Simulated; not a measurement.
# P2C2O: what a guessed cell relaxes into, part 4 of 4

Where does this trial cell of P2C2O go when cell and atoms are let free?

DFT PBE+D3(BJ), scalar-relativistic, plane waves, PAW.

## 7. The same system, input altered

Input file input.yaml:

```yaml
crystal:
  lattice:
    - [-1.8244594885, 2.6871061868, 3.1066661163]
    - [1.8244594885, -2.6871061868, 3.1066661163]
    - [1.8244594885, 2.6871061868, -3.1066661163]
  atoms:
    - { symbol: P, position: [0.2469550902, 0.5, 0.7469550902] }
    - { symbol: P, position: [0.7530449098, 0.5, 0.2530449098] }
    - { symbol: C, position: [0.5, 0.8176741492, 0.3176741492] }
    - { symbol: C, position: [0.5, 0.1823258508, 0.6823258508] }
    - { symbol: O, position: [0.0, 0.0, 0.0] }
basis:
  ecutwfc: 420
kpoints:
  mp_grid: { grid: [12, 12, 12] }
hamiltonian:
  xc: pbe
  dispersion: d3bj
scf:
  occupations: { method: gaussian, width: 0.1 }
  max_iter: 100
output:
  forces: true
  eigenvalues: true
  stress: true
total_charge: 6
```

Run with:

```sh
$ dft run input.yaml --threads 1 --pin off --max-ram 2560MiB --backend cpu --events-out ev --progress --plain --runs-dir out
```

What it wrote (excerpt; [...] marks lines left out):

```text
Warning: RAYON_NUM_THREADS=1 ignored (pool sized by the plan → 1); use --threads N
[...]
Pseudopotentials: kind: paw
Pseudopotential: P, paw, valence charge 5, recommended cutoff 420 eV (normal), P.paw
Pseudopotential: C, paw, valence charge 4, recommended cutoff 420 eV (normal), C.paw
Pseudopotential: O, paw, valence charge 6, recommended cutoff 420 eV (normal), O.paw
Functional definition: PBE
[...]
Crystal: 5 atoms, lattice volume = 60.922 Å³
[...]
  atom   4  C     -0.95971821     0.00000000    -0.00000000
  atom   5  O     -0.00000000     0.00000000     0.00000000
[...]
--- Stress (GPa, compression-positive) ---
       50.434277      -0.000000       0.000000
       -0.000000      31.839331      -0.000000
        0.000000      -0.000000      -9.689682
  P = ⅓ Tr σ = 24.1946 GPa (241.946 kbar)
--- Band table (eV; the first three rows and the last of 280) ---
  k-point 0: bands = ["-13.0123", "-10.1548", "-4.2043", "-4.1998", "-1.6023", "0.8234", "1.2197", "2.5928", "2.6447", "2.9755", "3.3901", "6.3467", "6.8425", "9.1361"]
[...]
```

Wall time 54 s (1 thread of Arm Neoverse N1, shared host); peak memory 0.48 GiB.

## 8. Checking the result

The program finished normally. It gives a pressure of 24 GPa and a largest force of 3.6 eV/Å, far from the sound run.

Look at the input: total_charge is 6. With this charge the calculation describes a differently charged system.

The way back: delete total_charge (the default then holds).

```tsv
run	ending	energy change	pressure (GPa)	gap (eV)	force (eV/Å)	cycles	time
step 6	converged	-	0.0	0.00	0.00	-	6 min
altered	converged	not comparable	24.2	0.00	3.65	14	54 s
```

Total energies don't compare across a change of charge; the pressure goes from 0.0 to 24.2 GPa and the largest force goes from 0.00 to 3.65 eV/Å. A charged periodic cell is neutralised by a uniform background, so its energy and pressure also depend on the cell's size.

## 9. Summary of results

This closing draws on all 4 parts. Changes of volume or cell count from the first structure of part 1.

| quantity | value |
| --- | --- |
| symmetry at the end (tolerance 0.05 Å) | space group Immm (No. 71) |
| conventional cell | a = 3.649 Å, b = 5.374 Å, c = 6.213 Å, α = 90.00°, β = 90.00°, γ = 90.00° |
| volume | 12.18 Å³/atom |
| energy over the elements (uncorrected; H, N, O, F and Cl as molecules), black P | +0.70 eV/atom |
| gap on the mesh | none (metal) |

The space group Immm (No. 71) is kept, and the volume per atom shrinks by 22.0 % from the first guess. The formation energy is positive, so the separate elements lie lower. No finished test with a distortion of lower symmetry is shown, so the end may be a saddle point. Near these geometries the D3 coefficients change with coordination, as the log warns; steps in energy, slope or pressure can stem from that. A spin-polarised run here lost its starting moments, which speaks against magnetism, though one start doesn't rule it out. Other magnetic orders were not searched.
